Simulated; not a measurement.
**CH5BCl2S: a spread of methods and bases**

How do the results and run time of CH5BCl2S respond when the settings are drawn wide?

Program: an electronic-structure code, Gaussian basis. Level of theory: the settings change from run to run. These are calculated values, not measurements.

### 1 The molecule

The geometry comes from an earlier relaxation with PBE0-D4 in a triple-zeta def2 set; it is a stationary point, not always the lowest conformer.

SMILES `C[B-]([SH2+])(Cl)Cl`, 10 atoms, charge 0, spin multiplicity 1.

Atoms are counted from 1 here; the program's logs count them from 0.

Bond lengths: C1–B2 1.577 Å, C1–H6 1.093 Å, C1–H7 1.093 Å, C1–H8 1.094 Å, B2–S3 2.148 Å, B2–Cl4 1.823 Å, B2–Cl5 1.820 Å, S3–H9 1.346 Å, S3–H10 1.344 Å. Angles: B2–C1–H6 112.5°, B2–C1–H7 112.6°, B2–C1–H8 108.1°, H6–C1–H7 109.0°, H6–C1–H8 107.3°, H7–C1–H8 107.0°, C1–B2–S3 104.3°, C1–B2–Cl4 116.3°, C1–B2–Cl5 116.1°, S3–B2–Cl4 99.1°, S3–B2–Cl5 104.3°, Cl4–B2–Cl5 113.8°, B2–S3–H9 99.9°, B2–S3–H10 96.1°, H9–S3–H10 92.9°.

Geometry (Å):

```mol
CH5BCl2S
  3D, bonds by distance, orders not assigned

 10  9  0  0  0  0  0  0  0  0999 V2000
   -1.2672   -0.4153    0.2621 C   0  0
   -0.0830    0.2091   -0.5705 B   0  0
    1.6861   -0.4187    0.4729 S   0  0
    0.2526   -0.5533   -2.1924 Cl  0  0
    0.0208    2.0258   -0.5780 Cl  0  0
   -1.2065   -1.5047    0.3239 H   0  0
   -1.3327   -0.0046    1.2734 H   0  0
   -2.2059   -0.1704   -0.2442 H   0  0
    1.6730    0.4545    1.4975 H   0  0
    2.5459    0.3266   -0.2417 H   0  0
  1  2  8  0
  2  3  8  0
  2  4  8  0
  2  5  8  0
  1  6  8  0
  1  7  8  0
  1  8  8  0
  3  9  8  0
  3 10  8  0
M  END
```

### 2 PBE0-DH/def2-mTZVP

Options: multiplicity 3, atoms shaken by 0.15 Å, density fitting with def2-universal-jkfit.

File in.yaml:

```yaml
crystal:
  periodic: [false, false, false]
  atoms:
    - {symbol: C, position_ang: [-1.092945, -0.279808, 0.497131]}
    - {symbol: B, position_ang: [0.066761, 0.533292, -0.615794]}
    - {symbol: S, position_ang: [1.778620, -0.289304, 0.500588]}
    - {symbol: Cl, position_ang: [-0.084353, -0.511896, -2.069748]}
    - {symbol: Cl, position_ang: [0.128644, 2.021192, -0.828256]}
    - {symbol: H, position_ang: [-1.033926, -1.408972, 0.379780]}
    - {symbol: H, position_ang: [-1.278013, 0.106227, 1.311519]}
    - {symbol: H, position_ang: [-2.224354, -0.073853, -0.255548]}
    - {symbol: H, position_ang: [1.513549, 0.650648, 1.431072]}
    - {symbol: H, position_ang: [2.368635, 0.352678, -0.009656]}
basis:
  gaussian: {orbitals: def2-mTZVP, fitting: {mean_field: def2-universal-jkfit}}
magnetization: {spin_polarized: true, initial_magnetization: 2}
hamiltonian: {xc: {name: PBE0-DH}}
output: {forces: true}
```

Started as:

```sh
$ dft run in.yaml --threads 4 --pin off --events-out ev --progress --plain --max-ram 10444MiB
```

What it wrote (excerpt; [...] marks lines left out):

```text
Functional definition: PBE0-DH
  name "PBE0-DH"
  cite "Brémond & Adamo, J. Chem. Phys. 135, 024106 (2011) doi:10.1063/1.3604569"
  cite "Perdew, Burke & Ernzerhof, Phys. Rev. Lett. 77, 3865 (1996) doi:10.1103/PhysRevLett.77.3865"
[...]
624 factors; integrals over basis functions are off by at most 6.7e-1 eV
[...]
mean field -37647.72305097 eV, -1383.5283035798 hartree, gradient 9.3e-6 eV, S^2 2.010203; 4 other end points of the search recorded, 0 dependent functions left out
17 core orbitals not correlated: weight in the atoms' cores, before any rotation towards them, 1.000 or more for the frozen orbitals, at most 0.000 for the correlated occupied ones
reference -37647.72307251 eV, -1383.5283043717 hartree; 17, 15 occupied and 85, 87 virtual orbitals, 624 factors
second order -22.36249700 eV of doubles, -0.00000000 eV of singles
[...]
Total energy: -37650.51838464 eV, -1383.6310301975 hartree
Atom 0 at    -1.092945    -0.279808     0.497131 Å, force    -2.398134    -4.618037   -11.820789 eV/Å
Atom 1 at     0.066761     0.533292    -0.615794 Å, force    -1.643233   -10.834088     1.219088 eV/Å
Atom 2 at     1.778620    -0.289304     0.500588 Å, force   -12.345259   -16.811074    10.343180 eV/Å
Atom 3 at    -0.084353    -0.511896    -2.069748 Å, force     0.412045    -0.539980    -0.459418 eV/Å
Atom 4 at     0.128644     2.021192    -0.828256 Å, force     0.335995    11.147605    -0.736315 eV/Å
Atom 5 at    -1.033926    -1.408972     0.379780 Å, force     0.486435     1.722251     0.686060 eV/Å
Atom 6 at    -1.278013     0.106227     1.311519 Å, force    -1.088030     3.861564     8.631630 eV/Å
Atom 7 at    -2.224354    -0.073853    -0.255548 Å, force     3.624401    -0.304225     2.334610 eV/Å
Atom 8 at     1.513549     0.650648     1.431072 Å, force    -1.113477     2.069252     1.915755 eV/Å
Atom 9 at     2.368635     0.352678    -0.009656 Å, force    13.729256    14.306733   -12.113802 eV/Å
Dipole moment:    -0.010609     0.091933     0.346883 e Å
```

Hardware: 4 threads of Arm Neoverse V1, shared host; peak memory 0.49 GiB.

Largest force 23.281 eV/Å, dipole 1.72 D, ⟨S²⟩ 2.010.

### 3 wPBEh/aug-pcseg-2

Options: charge +1, multiplicity 2.

File in.yaml:

```yaml
crystal:
  periodic: [false, false, false]
  atoms:
    - {symbol: C, position_ang: [-1.267169, -0.415323, 0.262118]}
    - {symbol: B, position_ang: [-0.082995, 0.209097, -0.570468]}
    - {symbol: S, position_ang: [1.686090, -0.418662, 0.472939]}
    - {symbol: Cl, position_ang: [0.252622, -0.553280, -2.192425]}
    - {symbol: Cl, position_ang: [0.020811, 2.025848, -0.577974]}
    - {symbol: H, position_ang: [-1.206544, -1.504726, 0.323884]}
    - {symbol: H, position_ang: [-1.332702, -0.004638, 1.273419]}
    - {symbol: H, position_ang: [-2.205913, -0.170398, -0.244237]}
    - {symbol: H, position_ang: [1.672991, 0.454487, 1.497460]}
    - {symbol: H, position_ang: [2.545908, 0.326596, -0.241714]}
basis:
  gaussian: {orbitals: aug-pcseg-2}
total_charge: 1
magnetization: {spin_polarized: true, initial_magnetization: 1}
hamiltonian: {xc: {name: wPBEh}}
```

The command is unchanged.

What it wrote (excerpt; [...] marks lines left out):

```text
Functional definition: wPBEh
  name "wPBEh"
  cite "Heyd, Scuseria & Ernzerhof, J. Chem. Phys. 118, 8207 (2003) doi:10.1063/1.1564060"
  cite "Krukau, Vydrov, Izmaylov & Scuseria, J. Chem. Phys. 125, 224106 (2006) doi:10.1063/1.2404663"
  cite "Heyd & Scuseria, J. Chem. Phys. 120, 7274 (2004) doi:10.1063/1.1668634"
  cite "Ernzerhof & Perdew, J. Chem. Phys. 109, 3313 (1998) doi:10.1063/1.476928"
  cite "Perdew, Burke & Ernzerhof, Phys. Rev. Lett. 77, 3865 (1996) doi:10.1103/PhysRevLett.77.3865"
  parent pbe
[...]
1726 factors; their error is unknown
179 factors; integrals over basis functions are off by at most 1.5e-6 eV
[...]
mean field -37657.83509960 eV, -1383.8999145129 hartree, gradient 6.4e-6 eV, S^2 0.755490; 7 other end points of the search recorded, 0 dependent functions left out
reference -37657.83516535 eV, -1383.8999169292 hartree; 33, 32 occupied and 324, 325 virtual orbitals, 1726 factors
Total energy: -37657.83516535 eV, -1383.8999169292 hartree
```


⟨S²⟩ 0.755.

### 4 HSE06/def2-mTZVPP

Set apart from the defaults: atoms shaken by 0.08 Å, D3(BJ) dispersion.

File in.yaml:

```yaml
crystal:
  periodic: [false, false, false]
  atoms:
    - {symbol: C, position_ang: [-1.254787, -0.473754, 0.296044]}
    - {symbol: B, position_ang: [-0.207882, 0.372225, -0.491566]}
    - {symbol: S, position_ang: [1.639153, -0.458127, 0.412449]}
    - {symbol: Cl, position_ang: [0.202362, -0.521036, -2.176632]}
    - {symbol: Cl, position_ang: [0.039780, 2.055716, -0.571442]}
    - {symbol: H, position_ang: [-1.423643, -1.590551, 0.364869]}
    - {symbol: H, position_ang: [-1.389778, 0.145092, 1.084144]}
    - {symbol: H, position_ang: [-2.108191, -0.174987, -0.213029]}
    - {symbol: H, position_ang: [1.693216, 0.430153, 1.440993]}
    - {symbol: H, position_ang: [2.588432, 0.370921, -0.386843]}
basis:
  gaussian: {orbitals: def2-mTZVPP}
hamiltonian: {xc: {name: HSE06}, dispersion: d3bj}
output: {forces: true}
```

The command is unchanged.

What it wrote (excerpt; [...] marks lines left out):

```text
Functional definition: HSE06
  name "HSE06"
  cite "Heyd, Scuseria & Ernzerhof, J. Chem. Phys. 118, 8207 (2003) doi:10.1063/1.1564060"
  cite "Krukau, Vydrov, Izmaylov & Scuseria, J. Chem. Phys. 125, 224106 (2006) doi:10.1063/1.2404663"
  cite "Heyd & Scuseria, J. Chem. Phys. 120, 7274 (2004) doi:10.1063/1.1668634"
  cite "Ernzerhof & Perdew, J. Chem. Phys. 109, 3313 (1998) doi:10.1063/1.476928"
  cite "Perdew, Burke & Ernzerhof, Phys. Rev. Lett. 77, 3865 (1996) doi:10.1103/PhysRevLett.77.3865"
  parent pbe
[...]
  # The whole range is PBE's own exchange, as in plane waves. The composition of these papers is wPBEh.
[...]
1314 factors; integrals over basis functions are off by at most 1.3e-3 eV
101 factors; integrals over basis functions are off by at most 3.3e-7 eV
[...]
Atom 0 at    -1.254787    -0.473754     0.296044 Å, force     0.381929    -1.058364    -1.879179 eV/Å
Atom 1 at    -0.207882     0.372225    -0.491566 Å, force     1.530264    -4.303761    -1.723023 eV/Å
Atom 2 at     1.639153    -0.458127     0.412449 Å, force     1.917242     1.937890    -1.020559 eV/Å
Atom 3 at     0.202362    -0.521036    -2.176632 Å, force    -0.307725     0.529823     0.299187 eV/Å
Atom 4 at     0.039780     2.055716    -0.571442 Å, force    -0.361004     1.851345     0.256216 eV/Å
Atom 5 at    -1.423643    -1.590551     0.364869 Å, force     1.174639     1.400882     0.242860 eV/Å
Atom 6 at    -1.389778     0.145092     1.084144 Å, force    -0.550161     0.960218     3.986660 eV/Å
Atom 7 at    -2.108191    -0.174987    -0.213029 Å, force    -2.254073     0.479285    -1.566532 eV/Å
Atom 8 at     1.693216     0.430153     1.440993 Å, force     0.133328    -0.252727    -0.011889 eV/Å
Atom 9 at     2.588432     0.370921    -0.386843 Å, force    -1.664438    -1.544590     1.416257 eV/Å
Dipole moment:     0.336564     0.075439     0.714648 e Å
```

Wall time 2.8 s (4 threads of Arm Neoverse V1, shared host); peak memory 0.49 GiB.

Largest force 4.882 eV/Å, dipole 3.81 D.

### 5 RPA/def2-mTZVP

This run has atoms shaken by 0.15 Å, a point charge of -1.00 e beside it.

File in.yaml:

```yaml
crystal:
  periodic: [false, false, false]
  atoms:
    - {symbol: C, position_ang: [-1.149905, -0.217659, 0.355183]}
    - {symbol: B, position_ang: [0.083500, -0.016677, -0.354442]}
    - {symbol: S, position_ang: [1.673440, -0.513229, 0.466528]}
    - {symbol: Cl, position_ang: [0.169649, -0.485989, -2.156774]}
    - {symbol: Cl, position_ang: [-0.003235, 2.146128, -0.415494]}
    - {symbol: H, position_ang: [-1.338118, -1.161370, 0.366088]}
    - {symbol: H, position_ang: [-1.316931, -0.096362, 1.390965]}
    - {symbol: H, position_ang: [-2.264554, -0.316466, -0.241408]}
    - {symbol: H, position_ang: [1.632559, 0.451851, 1.833617]}
    - {symbol: H, position_ang: [2.498284, 0.550317, -0.200795]}
basis:
  gaussian: {orbitals: def2-mTZVP, point_charges: [{charge: -1.00, position_ang: [6.744, 0.027, 0.310]}]}
hamiltonian: {xc: {name: HSE06}}
correlation: {method: rpa}
```

The command is unchanged.

What it wrote (excerpt; [...] marks lines left out):

```text
Functional definition: HSE06
  name "HSE06"
  cite "Heyd, Scuseria & Ernzerhof, J. Chem. Phys. 118, 8207 (2003) doi:10.1063/1.1564060"
  cite "Krukau, Vydrov, Izmaylov & Scuseria, J. Chem. Phys. 125, 224106 (2006) doi:10.1063/1.2404663"
  cite "Heyd & Scuseria, J. Chem. Phys. 120, 7274 (2004) doi:10.1063/1.1668634"
  cite "Ernzerhof & Perdew, J. Chem. Phys. 109, 3313 (1998) doi:10.1063/1.476928"
  cite "Perdew, Burke & Ernzerhof, Phys. Rev. Lett. 77, 3865 (1996) doi:10.1103/PhysRevLett.77.3865"
  parent pbe
[...]
  # The whole range is PBE's own exchange, as in plane waves. The composition of these papers is wPBEh.
[...]
1095 factors; integrals over basis functions are off by at most 1.1e-3 eV
122 factors; integrals over basis functions are off by at most 4.4e-7 eV
[...]
mean field -37660.44953466 eV, -1383.9959932291 hartree, gradient 6.5e-6 eV, S^2 0.000000; 0 other end points of the search recorded, 0 dependent functions left out
17 core orbitals not correlated: weight in the atoms' cores, before any rotation towards them, 1.000 or more for the frozen orbitals, at most 0.000 for the correlated occupied ones
reference -37604.05599983 eV, -1381.9235690491 hartree; 16, 16 occupied and 86, 86 virtual orbitals, 1095 factors
Total energy: -37631.41633892 eV, -1382.9290429654 hartree
```

Wall time 3 s (4 threads of Arm Neoverse V1, shared host); peak memory 0.49 GiB.

(Continued in part 2 of 2.)
